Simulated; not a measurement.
# CaMnO3: magnetic states, part 4 of 4

The task, for CaMnO3: find which magnetic order is lowest.

DFT PBE, scalar-relativistic, plane waves, PAW for the base; runs at other levels say so in their headings and inputs. The steps go on from the part before.

## 8. Magnetic start with U = 4 eV: antiferromagnetic, doubled cell, propagation vector (1/2, 1/2, 1/2)

Input file input.yaml:

```yaml
crystal:
  lattice:
    - [3.801716, 0.0, 3.801716]
    - [0.0, 3.801716, 3.801716]
    - [0.0, 0.0, 7.603432]
  atoms:
    - { symbol: Ca, position: [0.5, 0.5, 0.75] }
    - { symbol: Mn, position: [0.0, 0.0, 0.0], spin: 4.0 }
    - { symbol: O, position: [0.5, 0.0, 0.75] }
    - { symbol: O, position: [0.0, 0.5, 0.75] }
    - { symbol: O, position: [0.0, 0.0, 0.25] }
    - { symbol: Ca, position: [0.5, 0.5, 0.25] }
    - { symbol: Mn, position: [0.0, 0.0, 0.5], spin: -4.0 }
    - { symbol: O, position: [0.5, 0.0, 0.25] }
    - { symbol: O, position: [0.0, 0.5, 0.25] }
    - { symbol: O, position: [0.0, 0.0, 0.75] }
basis:
  ecutwfc: 420
kpoints:
  mp_grid: { grid: [10, 10, 5] }
hamiltonian:
  xc: pbe
  hubbard: { sites: [{ species: Mn, l: d, u_eff: 4.0 }] }
scf:
  occupations: { method: gaussian, width: 0.05 }
output:
  forces: true
  stress: true
  eigenvalues: true
  populations: true
magnetization:
  spin_polarized: true
```

Command:

```
$ dft run input.yaml --threads 1 --pin off --max-ram 2560MiB --backend cpu --events-out ev --progress --plain --runs-dir out
```

The program printed:

```text
Warning: RAYON_NUM_THREADS=1 ignored (pool sized by the plan → 1); use --threads N
Ca: projections on atomic orbitals take those of the free atom [Ne] 3s2 3p6 4s2, of charge +0.00 (hamiltonian.pseudopotentials.projection_atoms); the dataset's partial waves leave at most 2.9e-7 of an orbital's norm unspanned inside its sphere
Mn: projections on atomic orbitals take those of the free atom [Ne] 3s2 3p6 3d5 4s2, of charge +0.00 (hamiltonian.pseudopotentials.projection_atoms); the dataset's partial waves leave at most 9.0e-7 of an orbital's norm unspanned inside its sphere
O: projections on atomic orbitals take those of the free atom [He] 2s2 2p4, of charge +0.00 (hamiltonian.pseudopotentials.projection_atoms); the dataset's partial waves leave at most 1.9e-8 of an orbital's norm unspanned inside its sphere
Engine: dft, x86_64-unknown-linux-gnu
Pseudopotentials: kind: paw
Pseudopotential: Ca, paw, valence charge 10, recommended cutoff 420 eV (normal), Ca.paw
Pseudopotential: Mn, paw, valence charge 15, recommended cutoff 420 eV (normal), Mn.paw
Pseudopotential: O, paw, valence charge 6, recommended cutoff 420 eV (normal), O.paw
Functional definition: PBE
  parameter kappa = 0.804
  parameter beta = 0.06672455060314922
  exchange = pbe_x(kappa = kappa, mu = beta*pi^2/3)
  correlation = pbe_c(beta = beta)
Crystal: 10 atoms, lattice volume = 109.893 Å³
Basis set: ecut = 420 eV, 2109 PW (Γ), exchange–correlation on 72×72×108 points (8 copies of the dense FFT grid, shifted against one another)
Bands: 57, of which v1, the nominal top of the filled ones, is band 43 counted from 1 (42 counted from 0)
Symmetry: 48 space group operations
Space group: Fm-3m (ITA 225), of the structure as read, at distance tolerance 4.8e-5 Å
Magnetic group: BNS 225.121 (UNI 1623), of the structure as read, at distance tolerance 4.8e-5 Å
k-points: 28 of 500
Non-local potential: Ca, projectors of the file, l = 0: 3, l = 1: 2, l = 2: 2
Non-local potential: Mn, projectors of the file, l = 0: 3, l = 1: 2, l = 2: 3, l = 3: 1
Non-local potential: O, projectors of the file, l = 0: 2, l = 1: 2, l = 2: 1
PAW form: soft (Blöchl's): semilocal exchange-correlation on the pseudo side does not see the compensation charge
PAW one-centre angular grid: Ca, 110 points (default); XC on 64 Gauss nodes
PAW one-centre angular grid: Mn, 590 points (default); XC on 64 Gauss nodes
PAW one-centre angular grid: O, 110 points (default); XC on 64 Gauss nodes
Initial density: superposition of atomic densities (chi_scale 0.1, normalization cell, long waves kept (reshape's long-wave potential 0.00 eV rms))
Starting moments: Σ|m| = 8 μB on 2 of 10 sites
Starting magnetic order: antiferromagnet; a translation exchanges its spin sublattices: spin-degenerate at every k-point
Initial wavefunctions: pseudopotential atomic-orbital guess
Functional: x = pbe(κ = 0.804, μ = 0.2195149727645171), c = pbe(β = 0.06672455060314922)
SCF iter   1: F=—  HF=-14837.558475 eV  |F-HF|=—  |Δ(HF+E_count)|=         —  Δρ=6.47e-2 (↑6.47e-2 ↓6.47e-2)  dr2=1.54e1  dr2_m=1.71e-1  M=0.000 μB ∫|m|=7.354 μB  β_m=1.00  ethr=3.10e-3  ⟨swp⟩=7.1  Hψ=6552  notcnv=0  defer=33
preconditioner: auto → Kerker (q_TF=auto, 2.619 Å⁻¹)  [metal: Δε(μ)=0.018 eV  Ē_g=12.935 eV  σ=0.050 eV  W_gap=0.20  n_scr=26 (ndim 8)  ℏωp=28.8 eV  f_vac=0.000  D(μ)=5.24/eV (n_scr^D=58)]
spin=Collinear: Kerker preconditioning applied to the charge; magnetization (m = ρ↑ − ρ↓) channel mixes plain (no charge-response kernel on spin).
SCF iter   2: F=—  HF=-14837.035707 eV  |F-HF|=—  |Δ(HF+E_count)|=   5.23e-1  Δρ=3.09e-2 (↑3.09e-2 ↓3.09e-2)  dr2=2.87e0  dr2_m=1.62e-1  M=0.000 μB ∫|m|=7.311 μB  β_m=0.30  ethr=3.10e-3  ⟨swp⟩=3.0  Hψ=3346  notcnv=0  defer=222
preconditioner: auto → Resta (q_TF=auto, 2.619 Å⁻¹)  ε∞=5.5  [insulator: Δε(μ)=0.796 eV  Ē_g=13.559 eV  σ=0.050 eV  W_gap=1.00  n_scr=26 (ndim 8)  ℏωp=28.8 eV  f_vac=0.000  D(μ)=0.00/eV (n_scr^D=0)  ε∞_Penn≈5.5]
spin=Collinear: Resta preconditioning applied to the charge; magnetization (m = ρ↑ − ρ↓) channel mixes plain (no charge-response kernel on spin).
SCF iter   3: F=—  HF=-14837.255697 eV  |F-HF|=—  |Δ(HF+E_count)|=   2.20e-1  Δρ=2.12e-2 (↑2.12e-2 ↓2.12e-2)  dr2=1.27e0  dr2_m=9.10e-2  M=0.000 μB ∫|m|=7.213 μB  β_m=0.30  ethr=3.10e-3  ⟨swp⟩=2.0  Hψ=1992  notcnv=0  defer=248
SCF iter   4: F=—  HF=-14837.503310 eV  |F-HF|=—  |Δ(HF+E_count)|=   2.48e-1  Δρ=1.67e-2 (↑1.67e-2 ↓1.67e-2)  dr2=8.98e-1  dr2_m=1.35e-2  M=0.000 μB ∫|m|=7.119 μB  β_m=0.30  ethr=1.48e-3  ⟨swp⟩=3.8  Hψ=2746  notcnv=0  defer=248
SCF iter   5: F=—  HF=-14837.547452 eV  |F-HF|=—  |Δ(HF+E_count)|=   4.41e-2  Δρ=1.23e-2 (↑1.23e-2 ↓1.23e-2)  dr2=2.54e-1  dr2_m=8.39e-2  M=0.000 μB ∫|m|=7.001 μB  β_m=0.30  ethr=1.04e-3  ⟨swp⟩=3.0  Hψ=2671  notcnv=0  defer=236
SCF iter   6: F=—  HF=-14837.643546 eV  |F-HF|=—  |Δ(HF+E_count)|=   9.61e-2  Δρ=8.77e-3 (↑8.77e-3 ↓8.77e-3)  dr2=5.31e-2  dr2_m=6.35e-2  M=0.000 μB ∫|m|=6.915 μB  β_m=0.30  ethr=2.95e-4  ⟨swp⟩=2.1  Hψ=1909  notcnv=0  defer=236
SCF iter   7: F=—  HF=-14837.707665 eV  |F-HF|=—  |Δ(HF+E_count)|=   6.41e-2  Δρ=6.90e-3 (↑6.90e-3 ↓6.90e-3)  dr2=9.21e-4  dr2_m=4.75e-2  M=0.000 μB ∫|m|=6.841 μB  β_m=0.30  ethr=6.17e-5  ⟨swp⟩=2.2  Hψ=2207  notcnv=0  defer=231
SCF iter   8: F=—  HF=-14837.751817 eV  |F-HF|=—  |Δ(HF+E_count)|=   4.42e-2  Δρ=6.37e-3 (↑6.37e-3 ↓6.37e-3)  dr2=5.72e-4  dr2_m=4.07e-2  M=0.000 μB ∫|m|=6.776 μB  β_m=0.30  ethr=1.07e-6  ⟨swp⟩=2.2  Hψ=3051  notcnv=0  defer=221
SCF iter   9: F=—  HF=-14837.781282 eV  |F-HF|=—  |Δ(HF+E_count)|=   2.95e-2  Δρ=5.79e-3 (↑5.79e-3 ↓5.79e-3)  dr2=5.63e-4  dr2_m=3.35e-2  M=0.000 μB ∫|m|=6.719 μB  β_m=0.30  ethr=6.65e-7  ⟨swp⟩=2.2  Hψ=2694  notcnv=0  defer=221
SCF iter  10: F=—  HF=-14837.802248 eV  |F-HF|=—  |Δ(HF+E_count)|=   2.10e-2  Δρ=5.04e-3 (↑5.04e-3 ↓5.04e-3)  dr2=5.76e-3  dr2_m=2.41e-2  M=0.000 μB ∫|m|=6.670 μB  β_m=0.30  ethr=6.55e-7  ⟨swp⟩=2.6  Hψ=2820  notcnv=0  defer=221
SCF iter  11: F=—  HF=-14837.814911 eV  |F-HF|=—  |Δ(HF+E_count)|=   1.27e-2  Δρ=4.59e-3 (↑4.59e-3 ↓4.59e-3)  dr2=5.90e-4  dr2_m=2.10e-2  M=0.000 μB ∫|m|=6.629 μB  β_m=0.30  ethr=6.55e-7  ⟨swp⟩=2.6  Hψ=2785  notcnv=0  defer=221
SCF iter  12: F=—  HF=-14837.824888 eV  |F-HF|=—  |Δ(HF+E_count)|=   9.98e-3  Δρ=4.05e-3 (↑4.05e-3 ↓4.05e-3)  dr2=7.74e-4  dr2_m=1.63e-2  M=0.000 μB ∫|m|=6.592 μB  β_m=0.30  ethr=6.55e-7  ⟨swp⟩=2.0  Hψ=2082  notcnv=0  defer=221
SCF iter  13: F=—  HF=-14837.831812 eV  |F-HF|=—  |Δ(HF+E_count)|=   6.92e-3  Δρ=3.49e-3 (↑3.49e-3 ↓3.49e-3)  dr2=2.32e-4  dr2_m=1.22e-2  M=0.000 μB ∫|m|=6.561 μB  β_m=0.30  ethr=6.55e-7  ⟨swp⟩=2.0  Hψ=2589  notcnv=0  defer=221
SCF iter  14: F=—  HF=-14837.836750 eV  |F-HF|=—  |Δ(HF+E_count)|=   4.94e-3  Δρ=3.04e-3 (↑3.04e-3 ↓3.04e-3)  dr2=2.27e-4  dr2_m=9.26e-3  M=0.000 μB ∫|m|=6.534 μB  β_m=0.30  ethr=2.70e-7  ⟨swp⟩=2.3  Hψ=2316  notcnv=0  defer=219
Mixer restart at iter 14: flushing history
spin-set hold released at iteration 14 (site moments contracting): the magnetisation degrees of freedom join the quasi-Newton model from the next iteration; the mixer history was flushed
SCF iter  15: F=—  HF=-14837.840242 eV  |F-HF|=—  |Δ(HF+E_count)|=   3.49e-3  Δρ=2.62e-3 (↑2.62e-3 ↓2.62e-3)  dr2=4.61e-5  dr2_m=6.89e-3  M=0.000 μB ∫|m|=6.511 μB  β_m=0.40  ethr=2.64e-7  ⟨swp⟩=2.0  Hψ=2381  notcnv=0  defer=219
SCF iter  16: F=—  HF=-14837.847865 eV  |F-HF|=—  |Δ(HF+E_count)|=   7.62e-3  Δρ=1.41e-3 (↑1.41e-3 ↓1.41e-3)  dr2=1.62e-3  dr2_m=1.52e-3  M=0.000 μB ∫|m|=6.434 μB  β_m=0.47  ethr=5.36e-8  ⟨swp⟩=2.9  Hψ=2799  notcnv=0  defer=219
SCF iter  17: F=—  HF=-14837.849143 eV  |F-HF|=—  |Δ(HF+E_count)|=   1.28e-3  Δρ=1.74e-4 (↑1.74e-4 ↓1.74e-4)  dr2=8.10e-5  dr2_m=1.21e-5  M=0.000 μB ∫|m|=6.373 μB  β_m=0.66  ethr=5.36e-8  ⟨swp⟩=2.9  Hψ=3141  notcnv=0  defer=214
SCF iter  18: F=—  HF=-14837.849166 eV  |F-HF|=—  |Δ(HF+E_count)|=   2.29e-5  Δρ=7.74e-5 (↑7.74e-5 ↓7.74e-5)  dr2=2.25e-5  dr2_m=2.06e-6  M=0.000 μB ∫|m|=6.374 μB  β_m=0.83  ethr=5.36e-8  ⟨swp⟩=2.5  Hψ=2174  notcnv=0  defer=214
SCF iter  19: F=—  HF=-14837.849170 eV  |F-HF|=—  |Δ(HF+E_count)|=   3.97e-6  Δρ=8.49e-6 (↑8.49e-6 ↓8.49e-6)  dr2=3.65e-7  dr2_m=2.90e-8  M=0.000 μB ∫|m|=6.377 μB  β_m=0.91  ethr=2.62e-8  ⟨swp⟩=2.5  Hψ=2149  notcnv=0  defer=214
SCF iter  20: F=—  HF=-14837.849170 eV  |F-HF|=—  |Δ(HF+E_count)|=   4.00e-8  Δρ=8.04e-6 (↑8.04e-6 ↓8.04e-6)  dr2=2.41e-7  dr2_m=2.26e-9  M=0.000 μB ∫|m|=6.377 μB  β_m=0.96  ethr=4.25e-10  ⟨swp⟩=2.2  Hψ=2075  notcnv=0  defer=214
SCF iter  21: F=-14837.849170 eV  HF=-14837.849170 eV  |F-HF|=5.46e-12  |Δ(HF+E_count)|=   2.70e-8  Δρ=5.48e-7 (↑5.48e-7 ↓5.48e-7)  dr2=1.15e-9  dr2_m=6.44e-11  M=0.000 μB ∫|m|=6.376 μB  ethr=1.16e-10  ⟨swp⟩=9.8  Hψ=7533  notcnv=0
SCF 1 converged in 21 iterations: F = -14837.849170 eV  dr2 = 1.15e-9
SCF converged after 21 iterations
Magnetization: 0.0000 μB (43.0000 up, 43.0000 down)
Absolute magnetization: 6.3750 μB (∫|ρ↑−ρ↓|, with the PAW one-centre terms)
Spin contamination: 3.1077 ħ² per cell (⟨S²⟩ above its minimum at these occupations)
Per-site moments (μB) at R_I (Å): [(4.558082488229033e-16, 1.1088904050449757), (2.587295813166796, 0.7841039249999998), (8.318447170132947e-17, 0.784103925), (6.730235182929132e-17, 0.784103925), (5.338213984976065e-16, 0.784103925), (-4.564908776605917e-16, 1.108890405044976), (-2.5872958131667954, 0.784103925), (-7.824950680447514e-17, 0.784103925), (-6.392707316662086e-17, 0.784103925), (-3.166185746720596e-16, 0.7841039249999998)]
Free energy (F): -14837.849170 eV
Harris-Foulkes:  -14837.849170 eV  (|F-HF|=5.46e-12)
Internal energy: -14837.849170 eV  (E = F + TS)
E sigma→0 (E₀):  -14837.849170 eV
Fermi energy:    9.938619 eV
--- Per-component energies (eV) ---
  E_band       = -806.862092
  E_kinetic    = 2203.522167
  E_local      = -7635.058470  (includes V_loc(G=0)·N_el)
  E_nonlocal   = 886.099004
  E_hartree    = 2932.580043
  E_xc         = -946.395419
  E_vxc        = -1200.873801  (∫ρ·V_xc dr)
  E_hubbard    = 5.356662  (on-site DFT+U / exact-exchange correction)
  E_vhub       = -9.416430  (the Hubbard potential's part of the band-sum identity)
  E_paw        = -5252.285821  (= ΣΔE_a)
  E_vpaw       = -916.309570  (= ΣTr[D̂ρ^β])
  E_aug_tail   = 0.014850  (compensation charges beyond the density's cutoff)
  E_ewald      = -7031.682186
  E_smearing   = -0.000000  (= −TS)
  E_closure    = -0.000000  (closes the sum)
  Σ components = -14837.849170   (vs F -14837.849170, Δ=0.00e0)
--- Forces (eV/Å), atoms counted from 1 ---
  atom   1  Ca     0.00000000    -0.00000000    -0.00000000
  atom   2  Mn    -0.00000000     0.00000000     0.00000000
  atom   3  O     -0.00000000     0.00000000     0.00000000
  atom   4  O     -0.00000000    -0.00000000     0.00000000
  atom   5  O      0.00000000     0.00000000    -0.00000000
  atom   6  Ca     0.00000000    -0.00000000     0.00000000
  atom   7  Mn     0.00000000     0.00000000     0.00000000
  atom   8  O      0.00000000     0.00000000    -0.00000000
  atom   9  O      0.00000000     0.00000000    -0.00000000
  atom  10  O     -0.00000000     0.00000000     0.00000000
  max |Σ_I F_I| component: 1.19e-28 eV/Å
--- Stress (GPa, compression-positive) ---
       -3.832307       0.000000       0.000000
        0.000000      -3.832307      -0.000000
       -0.000000      -0.000000      -3.832307
  P = ⅓ Tr σ = -3.8323 GPa (-38.323 kbar)
--- Band table (eV; the first three rows and the last of 56) ---
  k-point 0 ↑: bands = ["-72.4290", "-69.0872", "-41.0966", "-41.0966", "-41.0966", "-37.8404", "-37.8404", "-37.8404", "-29.2219", "-29.1978", "-10.2812", "-10.2812", "-10.2812", "-10.1869", "-10.1869", "-10.1869", "-8.5556", "-7.0320", "-7.0320", "-7.0320", "-6.9547", "-6.9547", "3.3881", "3.6128", "3.6128", "3.6128", "4.2591", "4.2591", "5.6016", "5.6016", "5.6016", "7.1121", "7.1121", "7.1121", "8.5207", "8.5207", "8.5207", "9.0270", "9.0270", "9.0270", "9.7485", "9.7485", "9.7485", "10.1349", "10.1349", "12.4232", "12.4232", "12.4232", "14.7353", "14.7353", "14.9369", "14.9369", "15.5762", "15.8292", "15.8292", "15.8292", "16.3640"]
  k-point 1 ↑: bands = ["-72.4290", "-69.0872", "-41.0966", "-41.0966", "-41.0966", "-37.8405", "-37.8404", "-37.8404", "-29.2194", "-29.2001", "-10.3079", "-10.2806", "-10.2806", "-10.2609", "-10.2046", "-10.2046", "-8.3414", "-7.1394", "-7.0109", "-7.0109", "-6.9411", "-6.9411", "3.5647", "3.6744", "3.6744", "3.7440", "4.3662", "4.3662", "5.3679", "5.5596", "5.5596", "6.9388", "6.9388", "6.9883", "8.4316", "8.4316", "8.5949", "8.6166", "8.6166", "8.6261", "9.4423", "9.4423", "9.6180", "10.8042", "10.8042", "12.4203", "12.4590", "12.4590", "14.5620", "14.5620", "15.1261", "15.1261", "16.0453", "16.0849", "16.1430", "16.1430", "16.5455"]
  k-point 2 ↑: bands = ["-72.4290", "-69.0872", "-41.0966", "-41.0965", "-41.0965", "-37.8405", "-37.8404", "-37.8404", "-29.2133", "-29.2059", "-10.3562", "-10.3527", "-10.2709", "-10.2709", "-10.2418", "-10.2418", "-7.8867", "-7.4424", "-6.9750", "-6.9750", "-6.9211", "-6.9211", "3.5747", "3.7852", "3.7852", "4.4503", "4.6011", "4.6011", "4.9777", "5.4363", "5.4363", "6.5319", "6.5907", "6.5907", "8.0377", "8.2995", "8.2995", "8.4694", "8.4694", "8.8553", "8.8553", "8.9128", "9.2909", "11.7427", "11.7427", "12.4065", "12.4861", "12.4861", "13.8842", "13.8842", "15.8370", "15.8370", "16.3234", "16.3234", "16.3373", "16.3570", "16.9520"]
  k-point 27 ↓: bands = ["-72.4289", "-69.0872", "-41.0966", "-41.0966", "-41.0966", "-37.8405", "-37.8405", "-37.8405", "-29.2106", "-29.2083", "-10.5064", "-10.4524", "-10.3175", "-10.2499", "-10.1646", "-10.1589", "-7.5660", "-7.5216", "-7.0333", "-6.9569", "-6.9384", "-6.9023", "3.5815", "3.7572", "3.7586", "3.9338", "4.2008", "4.5491", "5.3543", "5.9550", "6.1211", "6.8193", "6.8281", "7.0741", "7.4523", "7.5815", "7.8193", "8.0614", "8.4065", "8.6369", "9.0565", "9.0974", "9.3127", "10.6277", "11.0475", "12.4711", "12.6105", "12.8033", "13.7110", "14.3211", "16.3683", "16.4963", "16.6010", "16.6384", "16.6637", "16.9197", "16.9852"]
Occupation matrices written to <dir>
--- Löwdin populations: 10 sites ---
  site symbol       q [e]    m [muB]
     0     Ca      8.3032    -0.0000
     1     Mn     13.5952     2.8789
     2      O      6.9118     0.0000
     3      O      6.9118     0.0000
     4      O      6.9118     0.0000
     5     Ca      8.3032    -0.0000
     6     Mn     13.5952    -2.8789
     7      O      6.9118     0.0000
     8      O      6.9118     0.0000
     9      O      6.9118     0.0000
  spilling = 0.008517 (of n_electrons = 86.000000)
```

Run time: 28 s. Hardware: 1 thread of AMD EPYC 7B13 (Zen 3), shared host; peak memory 0.73 GiB.

Result: -1483.7849 eV/atom at zero smearing, pressure -3.83 GPa and a gap of 0.39 eV on the mesh. Site moments in spheres: Mn +2.59, Mn -2.59 μB; cell moment 0.00 μB.

## 9. The magnetic starts in order of energy with U = 4 eV

All runs keep the base geometry. A propagation vector, in units of the reciprocal vectors, doubles the cell. Energies are extrapolated to zero smearing. The moments by site are integrated in spheres around the atoms, sized by the neighbour distance.

```
                                                              start                    ends  energy above the lowest (meV/atom)   site moments (μB)  gap on the mesh (eV)  pressure (GPa)  CPU time
antiferromagnetic, doubled cell, propagation vector (1/2, 1/2, 1/2)       antiferromagnetic                                0.00  Mn +2.59, Mn -2.59                  0.39            -3.8      28 s
                                                      ferromagnetic           ferromagnetic                                6.86            Mn +2.76                 metal            -0.6      20 s
                                                            no spin  non-magnetic (imposed)                                 533                none                 metal            -8.7     7.2 s
```

## 10. What came out

This closing draws on all 4 parts.

| quantity | value |
| --- | --- |
| lowest state with U = 2 eV | antiferromagnetic; moments Mn +2.42, Mn -2.42 μB; gap 0.54 eV |
| lowest state with U = 4 eV | antiferromagnetic; moments Mn +2.59, Mn -2.59 μB; gap 0.39 eV |

What this shows: Lowest with U = 2 eV: the antiferromagnetic state (site moments Mn +2.42, Mn -2.42 μB); the best ferromagnetic state lies 18.8 meV/atom higher. Lowest with U = 4 eV: the antiferromagnetic state (site moments Mn +2.59, Mn -2.59 μB); the best ferromagnetic state lies 6.86 meV/atom higher. Only these starts were tried, so a lower state is not ruled out. Other magnetic orders or occupations could lie lower; they were not searched in full. Some metallic runs here have no spin polarisation while others do; where cell and settings agree, the difference is what magnetism gains.
